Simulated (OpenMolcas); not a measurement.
# Pd⁵⁺ among point charges: CASSCF and CASPT2 levels and susceptibility

How does a field of 6 point charges split the states of Pd⁵⁺, and what χT follows?

Method: state-averaged CASSCF and CASPT2, spin-orbit coupling by RASSI with atomic mean-field integrals. Code: OpenMolcas 26.06.

## Step 1: Starting point

```
Species                           : Pd⁵⁺ (palladium, Z = 46, 41 electrons)
Basis                             : ANO-RCC-VDZP [6s5p3d1f], 43 functions
Scalar Hamiltonian                : DKH2, point nucleus
Inactive shells                   : 1s 2s 2p 3s 3p 3d 4s 4p
Active space                      : 5 electrons in 5 orbitals (4d)
Some configurations of this space : 4d5
Orbitals                          : optimised for each spin and parity, averaged over all roots
```

The outer shells:

4d5
```
4d [↑ ][↑ ][↑ ][↑ ][↑ ]
```

The ion sits among 6 point charges of -1.5 e arranged as a tetragonal octahedron (D4h), 1.98 Å from the ion, with the axial distance 2.020 Å.

Each step is its own input file, run in one work folder so that later steps find the files of earlier ones. Labels, J, g values, rates, χT and fits are worked out afterwards by a script from the matrices that RASSI stores. The input lists half of the charges; inversion (Group=XYZ) makes the rest.

## Step 2: One- and two-electron integrals

File a.inp:

```
&GATEWAY
Coord
1

Pd 0.0 0.0 0.0
Basis=ANO-RCC-VDZP
Group=XYZ
NoMove
AngMom=0.0 0.0 0.0
AMFI
XField
3 Angstrom 0
1.980000 0.000000 0.000000 -1.500000
0.000000 1.980000 0.000000 -1.500000
0.000000 0.000000 2.019600 -1.500000
&SEWARD
```

What it wrote:

```text
Basis set label: PD.ANO-RCC...6S5P3D1F.

      Electronic valence basis set:
      ------------------
      Associated Effective Charge  46.000000 au
      Associated Actual Charge     46.000000 au
      Nuclear Model: Point charge

      Shell  nPrim  nBasis  Cartesian Spherical Contaminant
         s      21       6        X
         p      18       5        X
         d      13       3                 X
         f       6       1                 X
                  Relativistic Douglas-Kroll-Hess integrals:
                    - DKH order of Hamiltonian: 2
                    - DKH order of Properties : 0
                  Atomic mean-field integrals
```

## Step 3: Reference wave functions, sextets of even parity, 1 root

File a.inp:

```
&RASSCF
FileOrb=start.orb
Symmetry=1
Spin=6
nActEl=5 0 0
Inactive=9 9
Ras2=5 0
CIRoot=1 1 1
SDav=1
CIMx=300
Iter=120 100
PrWF=0.3
OrbListing=Nothing
MaxOrb=0
>>> COPY $Project.JobIph JOB001
```

start.orb holds the contracted functions of the basis, ordered by shell, or the orbitals of the step before.

What it wrote:

```text
Wave function specifications:
      -----------------------------

      Number of closed shell electrons          36
      Number of electrons in active shells       5
      Max number of holes in RAS1 space          0
      Max nr of electrons in RAS3 space          0
      Number of inactive orbitals               18
      Number of active orbitals                  5
      Number of secondary orbitals              20
      Spin quantum number                      2.5
      State symmetry                             1
Orbital specifications:
      -----------------------

      Symmetry species                           1   2
                                                ag  au
      Frozen orbitals                            0   0
      Inactive orbitals                          9   9
      Active orbitals                            5   0
      RAS1 orbitals                              0   0
      RAS2 orbitals                              5   0
      RAS3 orbitals                              0   0
      Secondary orbitals                         7  13
      Deleted orbitals                           0   0
      Number of basis functions                 21  22
      Number of CSFs                             1
      Number of root(s) required                 1
      Iter CI   SX   CI       RASSCF       Energy    max ROT     max BLB   max BLB  Level Ln srch  Step   QN
          iter iter root      energy       change     param      element    value   shift minimum  type update
 Nr of preliminary CI iterations:   1
      Total energies have been shifted. Add                -5000.00 au
        1   1    6    1   -46.77581422    0.00E+00   2.52E-01*   8  11 2  7.47E-01*  0.00   0.00    SX    NO
        2   1    6    1   -47.84212289   -1.07E+00*  4.37E-02    9  15 2  1.82E-01*  0.00   0.00    SX    NO
        3   1    5    1   -47.87203588   -2.99E-02* -2.09E-03    9  15 2  2.50E-02*  0.00   0.00    SX    NO
        4   1    4    1   -47.87228188   -2.46E-04*  1.12E-03   11  18 1  1.81E-03*  0.00   0.00    SX    NO
        5   1    4    1   -47.87229034   -8.46E-06*  1.99E-04    9  15 2  8.85E-04*  0.00   0.79    QN   YES
        6   1    4    1   -47.87229109   -7.55E-07* -3.26E-06    9  12 2 -2.71E-05   0.00   1.01    QN   YES
        7   1    3    1   -47.87229109   -4.71E-10   2.36E-07    9  12 2 -1.51E-06   0.00   1.05    QN   YES
      Convergence after  7 iterations
        8   1    3    1   -47.87229109   -2.73E-12   2.36E-07    9  19 2  5.82E-08   0.00   1.05    QN   YES
      Natural orbitals and occupation numbers for root  1
      sym 1:   1.000000   1.000000   1.000000   1.000000   1.000000
::    RASSCF root number  1 Total energy:  -5047.87229109
```

## Step 4: CASSCF: quartets of even parity, 24 roots

File a.inp:

```
&RASSCF
FileOrb=start.orb
Symmetry=1
Spin=4
nActEl=5 0 0
Inactive=9 9
Ras2=5 0
CIRoot=24 24 1
SDav=24
CIMx=300
Iter=120 100
PrWF=0.3
OrbListing=Nothing
MaxOrb=0
>>> COPY $Project.JobIph JOB002
```

What it wrote, cut to the lines that bear on the results:

```text
[...]
      Number of active orbitals                  5
[...]
      Spin quantum number                      1.5
[...]
      Active orbitals                            5   0
[...]
      Number of CSFs                            24
      Number of root(s) required                24
[...]
      Convergence after  7 iterations
[...]
      Natural orbitals and occupation numbers for root  1
      sym 1:   1.734362   1.000000   1.000000   1.000000   0.265638
      Natural orbitals and occupation numbers for root  2
      sym 1:   1.021290   1.082667   0.363064   1.629833   0.903146
      Natural orbitals and occupation numbers for root  3
      sym 1:   1.021290   1.629833   0.903146   1.082667   0.363064
::    RASSCF root number  1 Total energy:  -5047.72917498
::    RASSCF root number  2 Total energy:  -5047.72877116
::    RASSCF root number  3 Total energy:  -5047.72877116
[...]
::    RASSCF root number 21 Total energy:  -5047.62042041
::    RASSCF root number 22 Total energy:  -5047.61935501
::    RASSCF root number 23 Total energy:  -5047.61757903
::    RASSCF root number 24 Total energy:  -5047.61757903
```

## Step 5: Reference wave functions, doublets of even parity, 75 roots

File a.inp:

```
&RASSCF
FileOrb=start.orb
Symmetry=1
Spin=2
nActEl=5 0 0
Inactive=9 9
Ras2=5 0
CIRoot=75 75 1
SDav=75
CIMx=300
Iter=120 100
PrWF=0.3
OrbListing=Nothing
MaxOrb=0
>>> COPY $Project.JobIph JOB003
```

What it wrote, cut to the lines that bear on the results:

```text
[...]
      Number of active orbitals                  5
[...]
      Spin quantum number                      0.5
[...]
      Active orbitals                            5   0
[...]
      Number of CSFs                            75
      Number of root(s) required                75
[...]
      Convergence after  6 iterations
[...]
      Natural orbitals and occupation numbers for root  1
      sym 1:   1.086142   0.445309   0.337548   1.565501   1.565501
      Natural orbitals and occupation numbers for root  2
      sym 1:   1.548973   0.478291   0.339038   1.538836   1.094862
      Natural orbitals and occupation numbers for root  3
      sym 1:   1.548973   0.339038   0.478291   1.538836   1.094862
::    RASSCF root number  1 Total energy:  -5047.66672788
::    RASSCF root number  2 Total energy:  -5047.66622412
::    RASSCF root number  3 Total energy:  -5047.66622412
[...]
::    RASSCF root number 27 Total energy:  -5047.60912681
::    RASSCF root number 28 Total energy:  -5047.60872062
::    RASSCF root number 29 Total energy:  -5047.60799207
::    RASSCF root number 30 Total energy:  -5047.60661089
```

## Step 6: State interaction with spin-orbit coupling

File a.inp:

```
&RASSI
NrOfJobIphs=3 1 24 75
1
1 2 3 4 5 6 7 8 9 10 11 12 13 14 15 16 17 18 19 20 21 22 23 24
1 2 3 4 5 6 7 8 9 10 11 12 13 14 15 16 17 18 19 20 21 22 23 24 25 26 27
28 29 30 31 32 33 34 35 36 37 38 39 40 41 42 43 44 45 46 47 48 49 50 51
52 53 54 55 56 57 58 59 60 61 62 63 64 65 66 67 68 69 70 71 72 73 74 75
IphNames
JOB001
JOB002
JOB003
EJob
SpinOrbit
DIPRint=1.0
SOCoupling=1000.0
Subsets=2
Property=9
'ANGMOM' 1 'ANGMOM' 2 'ANGMOM' 3 'MLTPL  1' 1 'MLTPL  1' 2 'MLTPL  1' 3
'AMFI' 1 'AMFI' 2 'AMFI' 3
SOProperty=3
'ANGMOM' 1 'ANGMOM' 2 'ANGMOM' 3
```

What it wrote:

```text
SPIN-FREE ENERGIES:
  (Shifted by EMIN (a.u.) =      -5047.8722910931)

 SF State       Relative EMIN(au)   Rel lowest level(eV)    D:o, cm**(-1)      L_eff

     1             0.0000000000        0.0000000000              0.0000         0.0
     2             0.1431161111        3.8943877768          31410.3557         3.6
     3             0.1435199363        3.9053764210          31498.9851         3.6
     4             0.1435199363        3.9053764210          31498.9851         3.6
     5             0.1490614465        4.0561685947          32715.2060         4.0
     6             0.1490614465        4.0561685947          32715.2060         4.0
     7             0.1496591117        4.0724318948          32846.3784         4.0
     8             0.1506554685        4.0995441437          33065.0534         4.0
     9             0.1507172225        4.1012245544          33078.6068         4.0
    10             0.1509101841        4.1064753070          33120.9570         4.0
    11             0.1813710020        4.9353563901          39806.3338         2.0
    12             0.1813710020        4.9353563901          39806.3338         2.0
    13             0.1833738977        4.9898579576          40245.9186         1.8
    14             0.1834335841        4.9914821076          40259.0183         2.0
    15             0.1839201598        5.0047225071          40365.8093         1.9
    16             0.1839201598        5.0047225071          40365.8093         1.9
    17             0.1853698955        5.0441718256          40683.9895         2.0
    18             0.1856051792        5.0505742214          40735.6283         2.0
    26             0.2055632151        5.5936600428          45115.9108         5.6
    27             0.2060669742        5.6073680281          45226.4732         5.6
    28             0.2060669742        5.6073680281          45226.4732         5.6
    29             0.2104100980        5.7255504469          46179.6787         5.7
    30             0.2111714866        5.7462688874          46346.7842         5.9
    31             0.2114419150        5.7536276189          46406.1364         5.9
    32             0.2114419150        5.7536276189          46406.1364         5.9
    33             0.2128728771        5.7925660807          46720.1962         5.8
    34             0.2131238011        5.7993940712          46775.2677         5.8
    35             0.2131238011        5.7993940712          46775.2677         5.8
    36             0.2145895408        5.8392788795          47096.9604         6.0
    37             0.2146130394        5.8399183076          47102.1177         6.0
    38             0.2163216937        5.8864131616          47477.1240         6.0
    39             0.2341164852        6.3706341062          51382.6293         3.3
    40             0.2348905838        6.3916984005          51552.5243         3.3
    41             0.2348905838        6.3916984005          51552.5243         3.3
    42             0.2415275627        6.5722997980          53009.1728         2.7
    43             0.2416916388        6.5767645357          53045.1833         2.7
    44             0.2486678536        6.7665970121          54576.2855         3.4
    45             0.2486678536        6.7665970121          54576.2855         3.4
    46             0.2494326589        6.7874084245          54744.1409         3.3
    19             0.2501498083        6.8069230521          54901.5370         3.0
Eigenvalues of complex Hamiltonian:
   -----------------------------------
  (Shifted by EMIN (a.u.) =      -5047.8722910931)

 SO State       Relative EMIN(au)   Rel lowest level(eV)    D:o, cm**(-1)     J-value

     1            -0.0025066595        0.0000000000              0.0000         2.5
     2            -0.0025066595        0.0000000000              0.0000         2.5
     3            -0.0025056430        0.0000276603              0.2231         2.1
     4            -0.0025056430        0.0000276603              0.2231         2.1
     5            -0.0025000855        0.0001788874              1.4428         1.2
     6            -0.0025000855        0.0001788874              1.4428         1.2
     7             0.1368072981        3.7909259112          30575.8795         2.8
     8             0.1368072981        3.7909259112          30575.8795         2.8
     9             0.1392292473        3.8568305044          31107.4359         3.0
    10             0.1392292473        3.8568305044          31107.4359         3.0
    11             0.1399029502        3.8751628956          31255.2966         2.2
    12             0.1399029502        3.8751628956          31255.2966         2.2
    13             0.1400231681        3.8784341903          31281.6814         3.4
    14             0.1400231681        3.8784341903          31281.6814         3.4
    15             0.1401576543        3.8820937478          31311.1977         3.6
    16             0.1401576543        3.8820937478          31311.1977         3.6
    17             0.1422018497        3.9377191365          31759.8467         2.8
    18             0.1422018497        3.9377191365          31759.8467         2.8
    19             0.1435560935        3.9745699879          32057.0689         2.6
    20             0.1435560935        3.9745699879          32057.0689         2.6
    21             0.1456029925        4.0302689496          32506.3113         3.3
    22             0.1456029925        4.0302689496          32506.3113         3.3
    23             0.1457654784        4.0346904140          32541.9728         3.0
    24             0.1457654784        4.0346904140          32541.9728         3.0
    25             0.1473275758        4.0771972503          32884.8136         3.2
    26             0.1473275758        4.0771972503          32884.8136         3.2
    27             0.1473319590        4.0773165248          32885.7756         4.8
    28             0.1473319590        4.0773165248          32885.7756         4.8
    29             0.1475143712        4.0822802133          32925.8104         3.7
    30             0.1475143712        4.0822802133          32925.8104         3.7
    31             0.1478047648        4.0901822238          32989.5444         3.9
    32             0.1478047648        4.0901822238          32989.5444         3.9
    33             0.1479446816        4.0939895551          33020.2526         3.6
    34             0.1479446816        4.0939895551          33020.2526         3.6
    35             0.1479735648        4.0947755065          33026.5918         4.3
    36             0.1479735648        4.0947755065          33026.5918         4.3
    37             0.1489208613        4.1205527581          33234.4993         3.7
    38             0.1489208613        4.1205527581          33234.4993         3.7
    39             0.1491011277        4.1254580572          33274.0632         4.1
    40             0.1491011277        4.1254580572          33274.0632         4.1
    41             0.1492540605        4.1296195699          33307.6281         2.1
Weights of the five most important spin-orbit-free states for each spin-orbit state.

 SO State  Total energy (au)           Spin-free states, spin, and weights
 -------------------------------------------------------------------------------------------------------
    1        -0.002507       1 2.5  0.9854   13 1.5  0.0064    2 1.5  0.0023   11 1.5  0.0012   12 1.5  0.0012
    2        -0.002507       1 2.5  0.9854   13 1.5  0.0064    2 1.5  0.0023   12 1.5  0.0012   11 1.5  0.0012
    3        -0.002506       1 2.5  0.9854   13 1.5  0.0042   15 1.5  0.0018   16 1.5  0.0018    2 1.5  0.0015
    4        -0.002506       1 2.5  0.9854   13 1.5  0.0042   16 1.5  0.0018   15 1.5  0.0018    2 1.5  0.0015
    5        -0.002500       1 2.5  0.9855   15 1.5  0.0033   16 1.5  0.0033   12 1.5  0.0020   11 1.5  0.0020
    6        -0.002500       1 2.5  0.9855   16 1.5  0.0033   15 1.5  0.0033   11 1.5  0.0020   12 1.5  0.0020
    7         0.136807       2 1.5  0.3241    3 1.5  0.2416    4 1.5  0.2416    5 1.5  0.0192    6 1.5  0.0192
    8         0.136807       2 1.5  0.3241    4 1.5  0.2416    3 1.5  0.2416    6 1.5  0.0192    5 1.5  0.0192
    9         0.139229       2 1.5  0.5768    4 1.5  0.1680    3 1.5  0.1680   11 1.5  0.0133   12 1.5  0.0133
   10         0.139229       2 1.5  0.5768    4 1.5  0.1680    3 1.5  0.1680   11 1.5  0.0133   12 1.5  0.0133
   11         0.139903       2 1.5  0.5736    3 1.5  0.1766    4 1.5  0.1766    8 1.5  0.0085    5 1.5  0.0052
   12         0.139903       2 1.5  0.5736    3 1.5  0.1766    4 1.5  0.1766    8 1.5  0.0085    5 1.5  0.0052
```

Time for these steps: 25 s (1 thread, shared host).

Spin-free states, with their symmetry labels:

| state | degeneracy | E (cm-1) | free-ion L (%) |
| --- | --- | --- | --- |
| 6A1 | 1 | 0 | S (100) |
| 4A2 | 1 | 31410 | G (82) |
| 4E | 2 | 31499 | G (83) |
| 4E | 2 | 32715 | G (98) |
| 4B2 | 1 | 32846 | G (99) |
| 4B1 | 1 | 33065 | G (100) |
| 4A1 | 1 | 33079 | G (100) |
| 4A1 | 1 | 33121 | G (100) |
| 4E | 2 | 39806 | D (54) |
| 4A2 | 1 | 40246 | P (82) |
| 4B2 | 1 | 40259 | D (98) |
| 4E | 2 | 40366 | P (47) |
| 4B1 | 1 | 40684 | D (100) |
| 4A1 | 1 | 40736 | D (100) |
| 2B2 | 1 | 45116 | I (77) |
| 2E | 2 | 45226 | I (78) |
| 2B1 | 1 | 46180 | I (88) |
| 2A2 | 1 | 46347 | I (90) |
| 2E | 2 | 46406 | I (91) |
| 2B2 | 1 | 46720 | I (92) |
| 2E | 2 | 46775 | I (93) |
| 2B1 | 1 | 47097 | I (97) |
| 2A1 | 1 | 47102 | I (98) |
| 2A1 | 1 | 47477 | I (100) |

With spin-orbit coupling:

```
E (cm-1)  Degeneracy  Label  2S+1               g
     0.0           2   E1/2     6  2.00 5.99 5.99
     0.2           2   E3/2     6  0.97 0.97 5.80
     1.4           2   E3/2     6  0.97 0.97 9.79
   30576           2   E3/2     4  2.24 2.24 2.33
   31107           2   E1/2     4  3.08 3.52 3.52
   31255           2   E3/2     4  0.18 0.18 2.55
   31282           2   E1/2     4  0.24 1.42 1.42
   31311           2   E3/2     4  3.08 3.08 3.80
   31760           2   E1/2     4  2.11 2.39 2.39
   32057           2   E3/2     4  1.75 1.75 2.35
   32506           2   E3/2     4  1.65 4.02 4.02
   32542           2   E1/2     4  0.46 0.46 4.63
   32885           2   E3/2     4  1.93 1.93 3.32
   32886           2   E1/2     4  0.20 5.56 5.56
   32926           2   E1/2     4  2.08 3.63 3.63
   32990           2   E3/2     4  0.28 0.28 4.29
   33020           2   E1/2     4  1.34 4.04 4.04
   33027           2   E3/2     4  2.93 2.93 2.93
   33234           2   E1/2     4  0.60 0.60 2.56
   33274           2   E3/2     4  0.90 0.90 4.10
   33308           2   E1/2     4  3.36 3.36 4.24
   36914           2   E1/2     4  1.96 4.36 4.36
   37200           2   E3/2     4  3.22 3.22 3.85
   37679           2   E3/2     4  1.18 2.82 2.82
```

The table of states holds 24 of 76 computed; the rest, higher up, is left out. Principal g values are given for doublets only; a zero marks a field direction without first-order Zeeman splitting.

Powder χT (cm³ K/mol): 4.31 at 2 K, 4.35 at 5 K, 4.36 at 10 K, 4.36 at 20 K, 4.36 at 50 K, 4.36 at 100 K, 4.36 at 150 K, 4.36 at 200 K, 4.36 at 250 K, 4.36 at 300 K.

Orbitals of the lowest block (energies include the constant potential of the surroundings):

| shell | space | energy (hartree) | mean occupation | ⟨r²⟩ (bohr²) |
| --- | --- | --- | --- | --- |
| 1s | inactive | -899.5660 | 2.000 | 0.00133 |
| 2s | inactive | -134.9085 | 2.000 | 0.0224 |
| 2p | inactive | -120.8411 | 6.000 | 0.0177 |
| 3s | inactive | -26.0798 | 2.000 | 0.163 |
| 3p | inactive | -21.3239 | 6.000 | 0.165 |
| 3d | inactive | -13.7444 | 10.000 | 0.151 |
| 4s | inactive | -4.2507 | 2.000 | 1.02 |
| 4p | inactive | -2.7451 | 6.000 | 1.15 |
| 4d | RAS2 |  | 5.000 | 1.68 |

(Continued in part 2 of 2.)

Run times: of two timed runs behind this, the shorter took 5.9 s of wall time and the longer 25 s, on one thread (processor not recorded).
